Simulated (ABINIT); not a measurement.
A run of ABINIT 10.8.3 (patched build) is set up as follows.

Contents of run.abi:

```
# Pseudopotentials
pp_dirpath "./"
pseudos "Ta.upf, Ti.upf, N.upf, C.upf"

# Structure
acell 3*1.0
rprim
     2.9226223234     1.6873767851     9.6088159765
    -2.9226223234     1.6873767851     9.6088159765
     0.0000000000    -3.3747535703     9.6088159765
ntypat 4
znucl 73 22 7 6
natom 4
typat 1 2 3 4
xred
     0.7469410000     0.7469410000     0.7469410000
     0.2543920000     0.2543920000     0.2543920000
     0.5007100000     0.5007100000     0.5007100000
     0.9979560000     0.9979560000     0.9979560000
chkprim 0
chksymtnons 0
tolsym 1.0e-6

# Plane-wave basis
ecut 42.0

# k points
kptopt 1
ngkpt 7 7 7
nshiftk 1
shiftk 0.0 0.0 0.0

# Exchange and correlation
ixc -116133

# Bands and occupations
nband 21
occopt 3
tsmear 0.00183747

# SCF cycle
nstep 100
tolvrs 1.0e-10

# Output
iomode 3
prtwf 0
prtden 0
prteig 0
prtebands 0

# Relaxation
ionmov 2
ntime 60
tolmxf 0.0005
optcell 2
dilatmx 1.08
ecutsm 0.5
```

Potentials or basis: PseudoDojo NC SR PBEsol v0.4.1 standard.

Run with:

```bash
$ mpirun --bind-to none -np 4 abinit run.abi > log 2>&1
```

Problem. Predict the band gap on the k mesh.

Solution. None (metal or under the smearing width).

Problem. What does it give for the relaxed volume?

Solution. 10.21 Å³/atom.

Problem. Predict the relaxed cell.

Solution. a = 5.333 Å, b = 5.333 Å, c = 5.333 Å, α = 33.36°, β = 33.36°, γ = 33.36°.

Problem. What does it give for the space group after relaxing (to 0.05 Å)?

Solution. R3m (No. 160).

Forces in eV/Å, atoms in the order of the input:
```
Ta   0.000  0.000 -0.022
Ti   0.000  0.000 -0.008
N    0.000  0.000  0.022
C    0.000  0.000  0.008
```

The run has no spin-orbit coupling, so splittings on Ta are missing.

Timing: the PBEsol cell relaxation behind this (4 atoms in its input) took 11 min of wall time on 4 MPI ranks of Intel Xeon 6975P-C (Granite Rapids). The host was shared, so the time is rough.
